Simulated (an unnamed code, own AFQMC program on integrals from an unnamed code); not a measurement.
# The sulfur atom (triplet): quantum Monte Carlo beside coupled cluster, 6-31G

Aim: compute the sulfur atom (triplet) with auxiliary-field quantum Monte Carlo on the same integrals as coupled cluster, and set the energies side by side.

The runs use the unnamed code, Gaussian basis, and an in-house AFQMC program on its integrals; all values are calculated; 6-31G, frozen cores.

To be run: Full CI; PBE (unrestricted); r2SCAN (unrestricted); PBE0 (unrestricted); B3LYP (unrestricted); wB97M-V (unrestricted); B2PLYP (unrestricted); CCSD(T) on UHF; Full CI; Full CI (quintet); CCSDT(Q) on UHF; CCSDTQ on UHF; Phaseless AFQMC, CISD trial on UHF; Phaseless AFQMC, single-determinant trial on UHF; Free-projection AFQMC, CISD trial on UHF.

### Step 1. The atom

A free atom, in its lowest state of this spin that the program finds.

1 atom, charge 0, spin multiplicity 3.

### Step 2. Full CI

in.yaml reads:

```yaml
crystal:
  periodic: [false, false, false]
  atoms:
    - {symbol: S, position_ang: [0.000000, 0.000000, 0.000000]}
basis:
  gaussian: {orbitals: 6-31G}
magnetization: {spin_polarized: false, initial_magnetization: 2}
correlation: {method: fci, electrons: outside_noble_gas}
```

The run is started by

```bash
$ dft run in.yaml --threads 1 --pin off --events-out ev --progress --plain --max-ram 16896MiB --backend cuda --devices 0, --max-vram 18GiB
```

The log of the run:

```text
Functional definition: HF
  name "HF"
  cite "Fock, Z. Phys. 61, 126 (1930) doi:10.1007/BF01340294"
  parent pbe
  exchange = exact_x
  correlation = 0
78 factors; integrals over basis functions are off by at most 2.2e-8 eV
mean field evaluation 1: about -10815.5927 eV, gradient 4.1e0 eV
mean field evaluation 2: about -10815.5927 eV, gradient 4.1e0 eV
mean field evaluation 4: about -10815.7386 eV, gradient 2.3e-1 eV
mean field evaluation 8: about -10815.7387 eV, gradient 5.4e-7 eV
mean field evaluation 16: about -10815.7387 eV, gradient 6.1e-7 eV
mean field -10815.73866530 eV, -397.4710647788 hartree, gradient 5.6e-6 eV, S^2 2.000000; 3 other end points of the search recorded, 0 dependent functions left out
mean field evaluation 32: about -10815.7383 eV, gradient 8.2e-1 eV
5 core orbitals not correlated: weight in the atoms' cores, before any rotation towards them, 1.000 or more for the frozen orbitals, at most 0.000 for the correlated occupied ones
reference -10815.73866530 eV, -397.4710647788 hartree; 4, 2 occupied and 4, 6 virtual orbitals, 78 factors
state -10816.37799226 eV, -397.4945596111 hartree
Total energy: -10816.37799226 eV, -397.4945596111 hartree
```

Wall time 2.5 s (1 × NVIDIA H100 80GB HBM3 with 1 thread of AMD EPYC 7R13 (Zen 3), shared host).

From the report: 392 determinants, symmetry B3g.

### Step 3. PBE (unrestricted)

in.yaml reads:

```yaml
crystal:
  periodic: [false, false, false]
  atoms:
    - {symbol: S, position_ang: [0.000000, 0.000000, 0.000000]}
basis:
  gaussian: {orbitals: 6-31G}
magnetization: {spin_polarized: true, initial_magnetization: 2}
hamiltonian: {xc: {name: PBE}}
output: {orbitals: {seedname: orbitals}}
```

The run is started by

```bash
$ dft run in.yaml --threads 1 --pin off --events-out ev --progress --plain --max-ram 5632MiB --backend cpu
```

The log of the run:

```text
Functional definition: PBE
  name "PBE"
  cite "Perdew, Burke & Ernzerhof, Phys. Rev. Lett. 77, 3865 (1996) doi:10.1103/PhysRevLett.77.3865"
  parent pbe
  parameter kappa = 0.804
  parameter beta = 0.06672455060314922
  exchange = pbe_x(kappa = kappa, mu = beta*pi^2/3)
  correlation = pbe_c(beta = beta)
59 factors; integrals over basis functions are off by at most 1.2e-4 eV
mean field evaluation 1: about -10827.4929 eV, gradient 2.9e0 eV
mean field evaluation 2: about -10827.5318 eV, gradient 2.2e0 eV
mean field evaluation 4: about -10827.5666 eV, gradient 3.1e-2 eV
mean field evaluation 8: about -10827.5658 eV, gradient 2.6e-4 eV
mean field evaluation 16: about -10827.5658 eV, gradient 2.0e-5 eV
mean field evaluation 32: about -10827.5658 eV, gradient 3.5e-6 eV
mean field -10827.56582268 eV, -397.9057047957 hartree, gradient 3.5e-6 eV, S^2 2.000373; 3 other end points of the search recorded, 0 dependent functions left out
reference -10827.56584459 eV, -397.9057056008 hartree; 9, 7 occupied and 4, 6 virtual orbitals, 59 factors
Total energy: -10827.56584459 eV, -397.9057056008 hartree
```

Wall time 0.27 s (1 thread of AMD EPYC 7R13 (Zen 3), shared host).

From the report: ⟨S²⟩ of the determinant 2.000 (pure triplet: 2.00).

### Step 4. r2SCAN (unrestricted)

in.yaml, as its differences from that of step 3:

```diff
@@ -7,3 +7,2 @@
 magnetization: {spin_polarized: true, initial_magnetization: 2}
-hamiltonian: {xc: {name: PBE}}
-output: {orbitals: {seedname: orbitals}}
+hamiltonian: {xc: {name: r2SCAN}}
```

Same command.

The log of the run:

```text
Functional definition: r2SCAN
  name "r2SCAN"
  cite "Furness, Kaplan, Ning, Perdew & Sun, J. Phys. Chem. Lett. 11, 8208 (2020) doi:10.1021/acs.jpclett.0c02405"
  cite "Furness, Kaplan, Ning, Perdew & Sun, J. Phys. Chem. Lett. 11, 9248 (2020) doi:10.1021/acs.jpclett.0c03077"
  parent r2scan
  parameter k0 = 0.174
  parameter k1 = 0.065
  parameter a1 = 4.9479
  exchange = r2scan_x(k0 = k0, k1 = k1, a1 = a1)
  correlation = r2scan_c
59 factors; integrals over basis functions are off by at most 1.2e-4 eV
mean field evaluation 1: about -10831.5323 eV, gradient 2.1e0 eV
mean field evaluation 2: about -10831.5618 eV, gradient 1.2e0 eV
mean field evaluation 4: about -10831.5700 eV, gradient 7.6e-2 eV
mean field evaluation 8: about -10831.5701 eV, gradient 3.0e-5 eV
mean field evaluation 16: about -10831.5527 eV, gradient 1.0e0 eV
mean field -10831.57007609 eV, -398.0528583944 hartree, gradient 2.9e-5 eV, S^2 2.000807; 1 other end points of the search recorded, 0 dependent functions left out
reference -10831.57008226 eV, -398.0528586211 hartree; 9, 7 occupied and 4, 6 virtual orbitals, 59 factors
Total energy: -10831.57008226 eV, -398.0528586211 hartree
```

It took 0.51 s on 1 thread of AMD EPYC 7R13 (Zen 3), shared host.

From the report: ⟨S²⟩ of the determinant 2.001 (pure triplet: 2.00).

### Step 5. PBE0 (unrestricted)

in.yaml, as its differences from that of step 4:

```diff
@@ -7,2 +7,3 @@
 magnetization: {spin_polarized: true, initial_magnetization: 2}
-hamiltonian: {xc: {name: r2SCAN}}
+hamiltonian: {xc: {name: PBE0}}
+output: {orbitals: {seedname: orbitals}}
```

The command is unchanged.

The log of the run:

```text
Functional definition: PBE0
  name "PBE0"
  cite "Adamo & Barone, J. Chem. Phys. 110, 6158 (1999) doi:10.1063/1.478522"
  cite "Perdew, Burke & Ernzerhof, Phys. Rev. Lett. 77, 3865 (1996) doi:10.1103/PhysRevLett.77.3865"
  parent pbe
  parameter a = 0.25
  parameter kappa = 0.804
  parameter beta = 0.06672455060314922
  exchange = (1 - a)*pbe_x(kappa = kappa, mu = beta*pi^2/3) + a*exact_x
  correlation = pbe_c(beta = beta)
59 factors; integrals over basis functions are off by at most 1.2e-4 eV
mean field evaluation 1: about -10828.5598 eV, gradient 1.8e0 eV
mean field evaluation 2: about -10828.5825 eV, gradient 7.6e-1 eV
mean field evaluation 4: about -10828.5863 eV, gradient 8.6e-2 eV
mean field evaluation 8: about -10828.5865 eV, gradient 6.0e-5 eV
mean field -10828.58645058 eV, -397.9432121792 hartree, gradient 6.0e-5 eV, S^2 2.000446; 0 other end points of the search recorded, 0 dependent functions left out
reference -10828.58646697 eV, -397.9432127818 hartree; 9, 7 occupied and 4, 6 virtual orbitals, 59 factors
Total energy: -10828.58646697 eV, -397.9432127818 hartree
```

It took 0.16 s on 1 thread of AMD EPYC 7R13 (Zen 3), shared host.

From the report: ⟨S²⟩ of the determinant 2.000 (pure triplet: 2.00).

### Step 6. B3LYP (unrestricted)

in.yaml, as its differences from that of step 5:

```diff
@@ -7,3 +7,2 @@
 magnetization: {spin_polarized: true, initial_magnetization: 2}
-hamiltonian: {xc: {name: PBE0}}
-output: {orbitals: {seedname: orbitals}}
+hamiltonian: {xc: {name: B3LYP}}
```

Launched as before.

The log of the run (excerpt; [...] marks lines left out):

```text
Functional definition: B3LYP
  name "B3LYP"
  cite "Stephens, Devlin, Chabalowski & Frisch, J. Phys. Chem. 98, 11623 (1994) doi:10.1021/j100096a001"
  cite "Becke, Phys. Rev. A 38, 3098 (1988) doi:10.1103/PhysRevA.38.3098"
  cite "Lee, Yang & Parr, Phys. Rev. B 37, 785 (1988) doi:10.1103/PhysRevB.37.785"
  cite "Vosko, Wilk & Nusair, Can. J. Phys. 58, 1200 (1980) doi:10.1139/p80-159"
[...]
59 factors; integrals over basis functions are off by at most 1.2e-4 eV
[...]
mean field -10832.87124725 eV, -398.1006755527 hartree, gradient 5.1e-5 eV, S^2 2.000699; 0 other end points of the search recorded, 0 dependent functions left out
reference -10832.87140068 eV, -398.1006811909 hartree; 9, 7 occupied and 4, 6 virtual orbitals, 59 factors
Total energy: -10832.87140068 eV, -398.1006811909 hartree
```

Wall time 0.15 s (1 thread of AMD EPYC 7R13 (Zen 3), shared host).

From the report: ⟨S²⟩ of the determinant 2.001 (pure triplet: 2.00).

### Step 7. wB97M-V (unrestricted)

in.yaml, as its differences from that of step 6:

```diff
@@ -7,2 +7,3 @@
 magnetization: {spin_polarized: true, initial_magnetization: 2}
-hamiltonian: {xc: {name: B3LYP}}
+hamiltonian: {xc: {name: wB97M-V}}
+output: {orbitals: {seedname: orbitals}}
```

Same command.

The log of the run (excerpt; [...] marks lines left out):

```text
Functional definition: wB97M-V
  name "wB97M-V"
  cite "Mardirossian & Head-Gordon, J. Chem. Phys. 144, 214110 (2016) doi:10.1063/1.4952647"
  cite "Becke, J. Chem. Phys. 107, 8554 (1997) doi:10.1063/1.475007"
  cite "Vydrov & Van Voorhis, J. Chem. Phys. 133, 244103 (2010) doi:10.1063/1.3521275"
  # Of w^i u^j: cxij and so on, Table III.
[...]
  gx(w, u) = 1 - cx + cx01*u + cx10*w
  gss(w, u) = css00 + css04*u^4 + css10*w + css20*w^2 + css43*w^4*u^3
  gos(w, u) = cos00 + cos10*w + (cos20 + cos21*u)*w^2 + (cos60 + cos61*u)*w^6
[...]
      + integral(e_c_pw_mod_opposite_spin*gos(b97_w_opposite, b97_u_opposite)) + vv10(b, c)
59 factors; integrals over basis functions are off by at most 1.2e-4 eV
28 factors; integrals over basis functions are off by at most 1.4e-5 eV
[...]
mean field -10831.81855130 eV, -398.0619896900 hartree, gradient 3.1e-5 eV, S^2 2.000806; 0 other end points of the search recorded, 0 dependent functions left out
reference -10831.81857298 eV, -398.0619904867 hartree; 9, 7 occupied and 4, 6 virtual orbitals, 59 factors
Total energy: -10831.81857298 eV, -398.0619904867 hartree
```

Wall time 0.51 s (1 thread of AMD EPYC 7R13 (Zen 3), shared host).

From the report: ⟨S²⟩ of the determinant 2.001 (pure triplet: 2.00).

### Step 8. B2PLYP (unrestricted)

in.yaml reads:

```yaml
crystal:
  periodic: [false, false, false]
  atoms:
    - {symbol: S, position_ang: [0.000000, 0.000000, 0.000000]}
basis:
  gaussian: {orbitals: 6-31G}
magnetization: {spin_polarized: true, initial_magnetization: 2}
hamiltonian: {xc: {name: B2PLYP}}
correlation: {electrons: outside_noble_gas}
```

Launched as before.

The log of the run (excerpt; [...] marks lines left out):

```text
Functional definition: B2PLYP
  name "B2PLYP"
  cite "Grimme, J. Chem. Phys. 124, 034108 (2006) doi:10.1063/1.2148954"
  cite "Becke, Phys. Rev. A 38, 3098 (1988) doi:10.1103/PhysRevA.38.3098"
  cite "Lee, Yang & Parr, Phys. Rev. B 37, 785 (1988) doi:10.1103/PhysRevB.37.785"
[...]
59 factors; integrals over basis functions are off by at most 1.2e-4 eV
[...]
mean field -10828.00318995 eV, -397.9217777464 hartree, gradient 1.3e-6 eV, S^2 2.000915; 0 other end points of the search recorded, 0 dependent functions left out
5 core orbitals not correlated: weight in the atoms' cores, before any rotation towards them, 1.000 or more for the frozen orbitals, at most 0.000 for the correlated occupied ones
reference -10828.00328741 eV, -397.9217813279 hartree; 4, 2 occupied and 4, 6 virtual orbitals, 59 factors
second order -0.58070847 eV of doubles, -0.00000000 eV of singles
Total energy: -10828.16007869 eV, -397.9275433014 hartree
```

Wall time 0.18 s (1 thread of AMD EPYC 7R13 (Zen 3), shared host).

From the report: ⟨S²⟩ of the determinant 2.001 (pure triplet: 2.00).

### Step 9. CCSD(T) on UHF

in.yaml reads:

```yaml
crystal:
  periodic: [false, false, false]
  atoms:
    - {symbol: S, position_ang: [0.000000, 0.000000, 0.000000]}
basis:
  gaussian: {orbitals: 6-31G}
magnetization: {spin_polarized: true, initial_magnetization: 2}
correlation: {method: ccsd_t, electrons: outside_noble_gas, hamiltonian_folder: ham}
```

The run is started by

```bash
$ dft run in.yaml --threads 1 --pin off --events-out ev --progress --plain --max-ram 16896MiB --backend cuda --devices 0, --max-vram 18GiB
```

The log of the run (excerpt; [...] marks lines left out):

```text
Functional definition: HF
  name "HF"
  cite "Fock, Z. Phys. 61, 126 (1930) doi:10.1007/BF01340294"
  parent pbe
[...]
59 factors; integrals over basis functions are off by at most 1.2e-4 eV
[...]
mean field -10815.74817381 eV, -397.4714142100 hartree, gradient 9.1e-6 eV, S^2 2.001387; 4 other end points of the search recorded, 0 dependent functions left out
5 core orbitals not correlated: weight in the atoms' cores, before any rotation towards them, 1.000 or more for the frozen orbitals, at most 0.000 for the correlated occupied ones
reference -10815.74817381 eV, -397.4714142100 hartree; 4, 2 occupied and 4, 6 virtual orbitals, 59 factors
second order -0.48130791 eV of doubles, -0.00000000 eV of singles
cycle   1  -0.58307071 eV  change   -1.0e-1 eV  update   2.4e-2
[...]
cycle   7  -0.62358421 eV  change    6.0e-6 eV  update   2.8e-6
perturbative correction -0.00510049 eV, -0.0001874396 hartree
Total energy: -10816.37685850 eV, -397.4945179465 hartree
```

Wall time 3 s (1 × NVIDIA H100 80GB HBM3 with 1 thread of AMD EPYC 7R13 (Zen 3), shared host).

From the report: ⟨S²⟩ of the determinant 2.001 (pure triplet: 2.00); correlation -0.6287 eV; T1 0.005; largest double amplitude 0.05.

This run also writes the integrals to the folder ham.

### Step 10. Full CI

in.yaml reads:

```yaml
hamiltonian:
  integrals:
    folder: ../ham
correlation: {method: fci}
```

Launched as before.

The log of the run:

```text
Functional definition: HF
  name "HF"
  cite "Fock, Z. Phys. 61, 126 (1930) doi:10.1007/BF01340294"
  parent pbe
  exchange = exact_x
  correlation = 0
reference -10815.74817381 eV, -397.4714142100 hartree; 4, 2 occupied and 4, 6 virtual orbitals, 59 factors
state -10816.37805543 eV, -397.4945619328 hartree
Total energy: -10816.37805543 eV, -397.4945619328 hartree
```

Run time: 1.3 s. Hardware: 1 × NVIDIA H100 80GB HBM3 with 1 thread of AMD EPYC 7R13 (Zen 3), shared host.

From the report: 248 determinants.

### Step 11. Full CI (quintet)

in.yaml reads:

```yaml
crystal:
  periodic: [false, false, false]
  atoms:
    - {symbol: S, position_ang: [0.000000, 0.000000, 0.000000]}
basis:
  gaussian: {orbitals: 6-31G}
magnetization: {spin_polarized: false, initial_magnetization: 4}
correlation: {method: fci, electrons: outside_noble_gas}
```

The command is unchanged.

The log of the run:

```text
Functional definition: HF
  name "HF"
  cite "Fock, Z. Phys. 61, 126 (1930) doi:10.1007/BF01340294"
  parent pbe
  exchange = exact_x
  correlation = 0
78 factors; integrals over basis functions are off by at most 2.2e-8 eV
mean field evaluation 1: about -10803.4778 eV, gradient 7.1e0 eV
mean field evaluation 2: about -10803.9266 eV, gradient 6.4e0 eV
mean field evaluation 4: about -10804.3714 eV, gradient 2.5e-1 eV
mean field evaluation 8: about -10804.3723 eV, gradient 1.9e-7 eV
mean field evaluation 16: about -10804.3467 eV, gradient 4.1e-1 eV
mean field -10804.37232336 eV, -397.0533594169 hartree, gradient 6.1e-7 eV, S^2 6.000000; 2 other end points of the search recorded, 0 dependent functions left out
mean field evaluation 32: about -10803.4425 eV, gradient 4.0e0 eV
5 core orbitals not correlated: weight in the atoms' cores, before any rotation towards them, 1.000 or more for the frozen orbitals, at most 0.000 for the correlated occupied ones
reference -10804.37232336 eV, -397.0533594169 hartree; 5, 1 occupied and 3, 7 virtual orbitals, 78 factors
state -10805.27192248 eV, -397.0864190748 hartree
Total energy: -10805.27192248 eV, -397.0864190748 hartree
```

Run time: 2.3 s. Hardware: 1 × NVIDIA H100 80GB HBM3 with 1 thread of AMD EPYC 7R13 (Zen 3), shared host.

From the report: 64 determinants, symmetry Au.

### Step 12. CCSDT(Q) on UHF

in.yaml reads:

```yaml
crystal:
  periodic: [false, false, false]
  atoms:
    - {symbol: S, position_ang: [0.000000, 0.000000, 0.000000]}
basis:
  gaussian: {orbitals: 6-31G}
magnetization: {spin_polarized: true, initial_magnetization: 2}
correlation: {method: ccsdt_q, electrons: outside_noble_gas}
```

The command is unchanged.

The log of the run (excerpt; [...] marks lines left out):

```text
Functional definition: HF
  name "HF"
  cite "Fock, Z. Phys. 61, 126 (1930) doi:10.1007/BF01340294"
  parent pbe
[...]
78 factors; integrals over basis functions are off by at most 2.2e-8 eV
[...]
mean field -10815.74817446 eV, -397.4714142339 hartree, gradient 9.2e-6 eV, S^2 2.001387; 4 other end points of the search recorded, 0 dependent functions left out
5 core orbitals not correlated: weight in the atoms' cores, before any rotation towards them, 1.000 or more for the frozen orbitals, at most 0.000 for the correlated occupied ones
reference -10815.74817446 eV, -397.4714142339 hartree; 4, 2 occupied and 4, 6 virtual orbitals, 78 factors
second order -0.48131867 eV of doubles, -0.00000000 eV of singles
cycle   1  -0.58308199 eV  change   -1.0e-1 eV  update   2.5e-2
[...]
cycle   8  -0.63027838 eV  change    4.1e-7 eV  update   7.2e-7
perturbative correction 0.00030780 eV, 0.0000113113 hartree
Total energy: -10816.37814504 eV, -397.4945652259 hartree
```

Run time: 3.4 s. Hardware: 1 × NVIDIA H100 80GB HBM3 with 1 thread of AMD EPYC 7R13 (Zen 3), shared host.

From the report: ⟨S²⟩ of the determinant 2.001 (pure triplet: 2.00); correlation -0.6300 eV; T1 0.004; largest double amplitude 0.05.

### Step 13. CCSDTQ on UHF

in.yaml, as its differences from that of step 12:

```diff
@@ -7,2 +7,2 @@
 magnetization: {spin_polarized: true, initial_magnetization: 2}
-correlation: {method: ccsdt_q, electrons: outside_noble_gas}
+correlation: {method: ccsdtq, electrons: outside_noble_gas}
```

Launched as before.

The log of the run (excerpt; [...] marks lines left out):

```text
Functional definition: HF
  name "HF"
  cite "Fock, Z. Phys. 61, 126 (1930) doi:10.1007/BF01340294"
  parent pbe
[...]
78 factors; integrals over basis functions are off by at most 2.2e-8 eV
[...]
mean field -10815.74817446 eV, -397.4714142339 hartree, gradient 9.2e-6 eV, S^2 2.001387; 4 other end points of the search recorded, 0 dependent functions left out
5 core orbitals not correlated: weight in the atoms' cores, before any rotation towards them, 1.000 or more for the frozen orbitals, at most 0.000 for the correlated occupied ones
reference -10815.74817446 eV, -397.4714142339 hartree; 4, 2 occupied and 4, 6 virtual orbitals, 78 factors
second order -0.48131867 eV of doubles, -0.00000000 eV of singles
cycle   1  -0.58308203 eV  change   -1.0e-1 eV  update   2.5e-2
[...]
cycle   9  -0.62988709 eV  change    5.5e-8 eV  update   9.0e-8
Total energy: -10816.37806155 eV, -397.4945621574 hartree
```

Run time: 5.5 s. Hardware: 1 × NVIDIA H100 80GB HBM3 with 1 thread of AMD EPYC 7R13 (Zen 3), shared host.

From the report: ⟨S²⟩ of the determinant 2.001 (pure triplet: 2.00); correlation -0.6299 eV; T1 0.004; largest double amplitude 0.05.

[end of part 1 of 2]
